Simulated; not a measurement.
# C2H7AlS2: single points with varied inputs

Aim: run C2H7AlS2 under a spread of inputs, and see what each costs and gives.

Method: the settings change from run to run; program: unnamed code, Gaussian basis.

## (1) The relaxed structure

The structure was relaxed beforehand with PBE0-D4 in a triple-zeta def2 set.

12 atoms, charge 0, spin multiplicity 1.

Atoms are counted from 1 here; the program's logs count them from 0.

Bond lengths: C1–Al2 1.954 Å, C1–H6 1.095 Å, C1–H7 1.092 Å, C1–H8 1.095 Å, Al2–S3 2.257 Å, Al2–S4 2.400 Å, Al2–H9 1.583 Å, S3–S4 2.075 Å, S4–C5 1.805 Å, C5–H10 1.089 Å, C5–H11 1.092 Å, C5–H12 1.088 Å. Angles: Al2–C1–H6 109.5°, Al2–C1–H7 113.4°, Al2–C1–H8 111.4°, H6–C1–H7 107.2°, H6–C1–H8 106.7°, H7–C1–H8 108.3°, C1–Al2–S3 118.9°, C1–Al2–S4 113.1°, C1–Al2–H9 123.5°, S3–Al2–S4 52.8°, S3–Al2–H9 115.8°, S4–Al2–H9 109.9°, Al2–S3–S4 67.1°, Al2–S4–S3 60.1°, Al2–S4–C5 105.5°, S3–S4–C5 104.4°, S4–C5–H10 108.8°, S4–C5–H11 106.7° and more.

Geometry (Å):

```xyz
12
C2H7AlS2
C    -1.2486    1.0616    0.8188
Al   -0.2027   -0.4598    1.4580
S     2.0337   -0.4536    1.1520
S     1.0262   -1.5588   -0.2865
C     0.9289   -0.4573   -1.7125
H    -1.6665    1.6037    1.6738
H    -0.6635    1.7771    0.2365
H    -2.0973    0.7350    0.2092
H    -0.7558   -1.5296    2.4849
H     1.9317   -0.3091   -2.1107
H     0.3059   -0.9606   -2.4550
H     0.4850    0.4962   -1.4345
```

## (2) wB97/def2-SVPD

Options: charge -1, multiplicity 2, density fitting with cc-pVTZ-jkfit, a point charge of 1.00 e beside it, relativity set to scalar.

The input, in.yaml:

```yaml
crystal:
  periodic: [false, false, false]
  atoms:
    - {symbol: C, position_ang: [-1.248614, 1.061588, 0.818797]}
    - {symbol: Al, position_ang: [-0.202746, -0.459766, 1.458000]}
    - {symbol: S, position_ang: [2.033726, -0.453639, 1.152009]}
    - {symbol: S, position_ang: [1.026184, -1.558804, -0.286525]}
    - {symbol: C, position_ang: [0.928868, -0.457318, -1.712549]}
    - {symbol: H, position_ang: [-1.666520, 1.603745, 1.673825]}
    - {symbol: H, position_ang: [-0.663520, 1.777142, 0.236502]}
    - {symbol: H, position_ang: [-2.097253, 0.734962, 0.209231]}
    - {symbol: H, position_ang: [-0.755823, -1.529579, 2.484939]}
    - {symbol: H, position_ang: [1.931710, -0.309062, -2.110697]}
    - {symbol: H, position_ang: [0.305927, -0.960610, -2.455003]}
    - {symbol: H, position_ang: [0.484961, 0.496240, -1.434531]}
basis:
  gaussian: {orbitals: def2-SVPD, fitting: {mean_field: cc-pVTZ-jkfit}, point_charges: [{charge: 1.00, position_ang: [6.690, 0.492, 0.451]}]}
total_charge: -1
magnetization: {spin_polarized: true, initial_magnetization: 1}
hamiltonian: {xc: {name: wB97}, pseudopotentials: {relativity: scalar}}
output: {forces: true}
```

Launch:

```
$ dft run in.yaml --threads 4 --pin off --events-out ev --progress --plain --max-ram 10444MiB
```

Output, cut to the lines that bear on the results:

```text
Functional definition: wB97
  name "wB97"
  cite "Chai & Head-Gordon, J. Chem. Phys. 128, 084106 (2008) doi:10.1063/1.2834918"
  cite "Becke, J. Chem. Phys. 107, 8554 (1997) doi:10.1063/1.475007"
[...]
  # The coefficients of nought are those of the uniform gas.
[...]
      + integral(e_c_pw_opposite_spin*poly(b97_u_opposite, 1, cos1, cos2, cos3, cos4))
731 factors; integrals over basis functions are off by at most 1.8e-1 eV
731 factors; integrals over basis functions are off by at most 4.0e-3 eV
[...]
mean field -30514.46215495 eV, -1121.3858007492 hartree, gradient 4.3e-5 eV, S^2 0.750534; 0 other end points of the search recorded, 0 dependent functions left out
[...]
reference -30514.46213953 eV, -1121.3858001824 hartree; 33, 32 occupied and 141, 142 virtual orbitals, 731 factors
Total energy: -30514.46213953 eV, -1121.3858001824 hartree
Relativity: scalar
Atom 0 at    -1.248614     1.061588     0.818797 Å, force    -0.007609    -0.460627     0.144115 eV/Å
Atom 1 at    -0.202746    -0.459766     1.458000 Å, force     0.890086     0.210857     0.388541 eV/Å
Atom 2 at     2.033726    -0.453639     1.152009 Å, force     1.358598     0.451663    -0.743706 eV/Å
Atom 3 at     1.026184    -1.558804    -0.286525 Å, force    -0.185401    -0.247308    -0.173412 eV/Å
Atom 4 at     0.928868    -0.457318    -1.712549 Å, force     0.024514    -0.332506     0.335549 eV/Å
Atom 5 at    -1.666520     1.603745     1.673825 Å, force    -0.132234     0.180549     0.182360 eV/Å
Atom 6 at    -0.663520     1.777142     0.236502 Å, force     0.253136     0.203830    -0.122694 eV/Å
Atom 7 at    -2.097253     0.734962     0.209231 Å, force    -0.230487    -0.044663    -0.202734 eV/Å
Atom 8 at    -0.755823    -1.529579     2.484939 Å, force    -0.119119     0.035210    -0.038165 eV/Å
Atom 9 at     1.931710    -0.309062    -2.110697 Å, force     0.256162     0.086580    -0.100453 eV/Å
Atom 10 at     0.305927    -0.960610    -2.455003 Å, force    -0.174298    -0.090184    -0.223861 eV/Å
Atom 11 at     0.484961     0.496240    -1.434531 Å, force    -0.108401     0.333871     0.073978 eV/Å
Dipole moment:    -4.110784    -0.486673    -1.189699 e Å
```

Run time: 30 s. Hardware: 4 threads of Arm Neoverse V1, shared host; peak memory 0.82 GiB.

Largest force 1.613 eV/Å, ⟨S²⟩ 0.751.

## (3) wB97M-V/def2-mTZVPP

Options: unrestricted orbitals.

in.yaml, as its differences from that of step 2:

```diff
@@ -16,6 +16,4 @@
 basis:
-  gaussian: {orbitals: def2-SVPD, fitting: {mean_field: cc-pVTZ-jkfit}, point_charges: [{charge: 1.00, position_ang: [6.690, 0.492, 0.451]}]}
-total_charge: -1
-magnetization: {spin_polarized: true, initial_magnetization: 1}
-hamiltonian: {xc: {name: wB97}, pseudopotentials: {relativity: scalar}}
-output: {forces: true}
+  gaussian: {orbitals: def2-mTZVPP}
+magnetization: {spin_polarized: true, initial_magnetization: 0}
+hamiltonian: {xc: {name: wB97M-V}}
```

Launched as before.

Output, cut to the lines that bear on the results:

```text
Functional definition: wB97M-V
  name "wB97M-V"
  cite "Mardirossian & Head-Gordon, J. Chem. Phys. 144, 214110 (2016) doi:10.1063/1.4952647"
  cite "Becke, J. Chem. Phys. 107, 8554 (1997) doi:10.1063/1.475007"
  cite "Vydrov & Van Voorhis, J. Chem. Phys. 133, 244103 (2010) doi:10.1063/1.3521275"
  # Of w^i u^j: cxij and so on, Table III.
[...]
  gx(w, u) = 1 - cx + cx01*u + cx10*w
  gss(w, u) = css00 + css04*u^4 + css10*w + css20*w^2 + css43*w^4*u^3
  gos(w, u) = cos00 + cos10*w + (cos20 + cos21*u)*w^2 + (cos60 + cos61*u)*w^6
[...]
      + integral(e_c_pw_mod_opposite_spin*gos(b97_w_opposite, b97_u_opposite)) + vv10(b, c)
1369 factors; integrals over basis functions are off by at most 1.3e-3 eV
348 factors; integrals over basis functions are off by at most 7.5e-6 eV
[...]
mean field -30455.58596051 eV, -1119.2221405110 hartree, gradient 4.4e-5 eV, S^2 0.000000; 0 other end points of the search recorded, 0 dependent functions left out
reference -30455.58601339 eV, -1119.2221424544 hartree; 32, 32 occupied and 117, 117 virtual orbitals, 1369 factors
Total energy: -30455.58601339 eV, -1119.2221424544 hartree
```

It took 13 s on 4 threads of Arm Neoverse V1, shared host; peak memory 0.86 GiB.

⟨S²⟩ 0.000.

## (4) RPA/cc-pVTZ-DK

This run has charge -1, multiplicity 2, density fitting with cc-pVTZ-jkfit, correlated electrons set to outside_noble_gas.

in.yaml, as its differences from that of step 3:

```diff
@@ -16,4 +16,6 @@
 basis:
-  gaussian: {orbitals: def2-mTZVPP}
-magnetization: {spin_polarized: true, initial_magnetization: 0}
-hamiltonian: {xc: {name: wB97M-V}}
+  gaussian: {orbitals: cc-pVTZ-DK, fitting: {mean_field: cc-pVTZ-jkfit}}
+total_charge: -1
+magnetization: {spin_polarized: true, initial_magnetization: 1}
+hamiltonian: {xc: {name: HF}}
+correlation: {method: rpa, electrons: outside_noble_gas}
```

Same command.

Output, cut to the lines that bear on the results:

```text
Functional definition: HF
  name "HF"
  cite "Fock, Z. Phys. 61, 126 (1930) doi:10.1007/BF01340294"
  parent pbe
[...]
731 factors; integrals over basis functions are off by at most 7.3e-1 eV
[...]
mean field -30462.53064150 eV, -1119.4773528304 hartree, gradient 2.7e-6 eV, S^2 0.767874; 5 other end points of the search recorded, 0 dependent functions left out
17 core orbitals not correlated: weight in the atoms' cores, before any rotation towards them, 1.000 or more for the frozen orbitals, at most 0.000 for the correlated occupied ones
reference -30462.53064150 eV, -1119.4773528304 hartree; 16, 15 occupied and 227, 228 virtual orbitals, 731 factors
Total energy: -30489.55350233 eV, -1120.4704246491 hartree
Relativity: scalar
```

Wall time 43 s (4 threads of Arm Neoverse V1, shared host); peak memory 0.67 GiB.

⟨S²⟩ 0.768.

## (5) LC-wPBE/aug-cc-pVTZ

This run has charge -1, multiplicity 2, atoms shaken by 0.03 Å, the search for lower states set to full.

The input, in.yaml:

```yaml
crystal:
  periodic: [false, false, false]
  atoms:
    - {symbol: C, position_ang: [-1.285887, 1.063681, 0.838109]}
    - {symbol: Al, position_ang: [-0.205054, -0.458840, 1.483331]}
    - {symbol: S, position_ang: [2.056424, -0.462807, 1.181286]}
    - {symbol: S, position_ang: [0.984450, -1.554666, -0.285591]}
    - {symbol: C, position_ang: [0.951471, -0.474789, -1.690599]}
    - {symbol: H, position_ang: [-1.655005, 1.604171, 1.673166]}
    - {symbol: H, position_ang: [-0.675694, 1.813933, 0.218523]}
    - {symbol: H, position_ang: [-2.102686, 0.738410, 0.194927]}
    - {symbol: H, position_ang: [-0.768783, -1.597050, 2.435273]}
    - {symbol: H, position_ang: [1.981772, -0.306359, -2.110170]}
    - {symbol: H, position_ang: [0.329975, -0.941407, -2.465439]}
    - {symbol: H, position_ang: [0.512015, 0.465101, -1.503942]}
basis:
  gaussian: {orbitals: aug-cc-pVTZ}
total_charge: -1
magnetization: {spin_polarized: true, initial_magnetization: 1}
hamiltonian: {xc: {name: LC-wPBE}}
scf: {lower_state_search: full}
output: {forces: true}
```

The command is unchanged.

Output, cut to the lines that bear on the results:

```text
Functional definition: LC-wPBE
  name "LC-wPBE"
  cite "Vydrov & Scuseria, J. Chem. Phys. 125, 234109 (2006) doi:10.1063/1.2409292"
  cite "Heyd & Scuseria, J. Chem. Phys. 120, 7274 (2004) doi:10.1063/1.1668634"
  cite "Ernzerhof & Perdew, J. Chem. Phys. 109, 3313 (1998) doi:10.1063/1.476928"
  cite "Perdew, Burke & Ernzerhof, Phys. Rev. Lett. 77, 3865 (1996) doi:10.1103/PhysRevLett.77.3865"
  parent pbe
[...]
1868 factors; their error is unknown
939 factors; integrals over basis functions are off by at most 4.1e-5 eV
[...]
mean field -30449.18112698 eV, -1118.9867672202 hartree, gradient 3.5e-6 eV, S^2 0.758358; 20 other end points of the search recorded, 0 dependent functions left out
[...]
reference -30449.18112700 eV, -1118.9867672208 hartree; 33, 32 occupied and 370, 371 virtual orbitals, 1868 factors
Total energy: -30449.18112700 eV, -1118.9867672208 hartree
[...]
Atom 2 at     2.056424    -0.462807     1.181286 Å, force     1.453697     2.727595     3.580616 eV/Å
Atom 3 at     0.984450    -1.554666    -0.285591 Å, force    -2.624623    -2.833925    -2.590230 eV/Å
Atom 4 at     0.951471    -0.474789    -1.690599 Å, force     0.850869    -0.710150    -1.617588 eV/Å
Atom 5 at    -1.655005     1.604171     1.673166 Å, force    -0.663870     0.609972     0.802905 eV/Å
Atom 6 at    -0.675694     1.813933     0.218523 Å, force    -0.702815    -1.173536     0.936568 eV/Å
Atom 7 at    -2.102686     0.738410     0.194927 Å, force    -0.209781    -0.011534     0.137111 eV/Å
Atom 8 at    -0.768783    -1.597050     2.435273 Å, force    -0.270004     0.096904     0.189388 eV/Å
Atom 9 at     1.981772    -0.306359    -2.110170 Å, force    -0.881731    -0.235850     0.517863 eV/Å
Atom 10 at     0.329975    -0.941407    -2.465439 Å, force     0.311265     0.063591     0.037718 eV/Å
Atom 11 at     0.512015     0.465101    -1.503942 Å, force    -0.383920     1.217781     0.587411 eV/Å
Dipole moment:    -0.621069     0.350196    -0.710668 e Å
```

Wall time 4 min (4 threads of Arm Neoverse V1, shared host); peak memory 3.7 GiB.

Largest force 4.730 eV/Å, ⟨S²⟩ 0.758.

(Continued in part 2 of 2.)
